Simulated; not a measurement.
# IrRu: the effect of functional

Crystal: IrRu.

```
CELL_PARAMETERS angstrom
1.32062 0.76246 4.33544
-1.32062 0.76246 4.33544
0.00000 -1.52492 4.33544
ATOMIC_POSITIONS crystal
Ir 0.00000 0.00000 0.00000
Ru 0.50000 0.50000 0.50000
```

The cell comes from a database or a generator and needn't be the stable form of this composition.

The cell isn't the ideal one: volume scaled by 0.94.

Alike in all runs:

| Property | Result |
| --- | --- |
| Program | unnamed code |
| Task | single point |
| Potentials or basis | all-electron LAPW, scalar-relativistic |
| Cutoff | 303 eV (chosen from the basis error) |
| Basis error allowed | 0.001 eV/atom |
| k mesh | 11 × 11 × 11 |
| Occupations | fermi-dirac, width 0.05 eV |
| Spin | no spin polarisation |

```tsv
functional	pressure (GPa)
LDA	11.7
PBEsol	?
r2SCAN	23.3
```

Problem. What does the run with functional PBEsol give?

Solution. Pressure 18.1 GPa.

Wall-clock times with 2 atoms in the input: PBEsol single point, 92 s; LDA single point, 97 s; r2SCAN single point, 1.7 min. They ran on one thread of Intel Xeon at 2.7 GHz. This isn't a like-for-like benchmark. The hosts were shared, so the times are rough. The program was a development build.
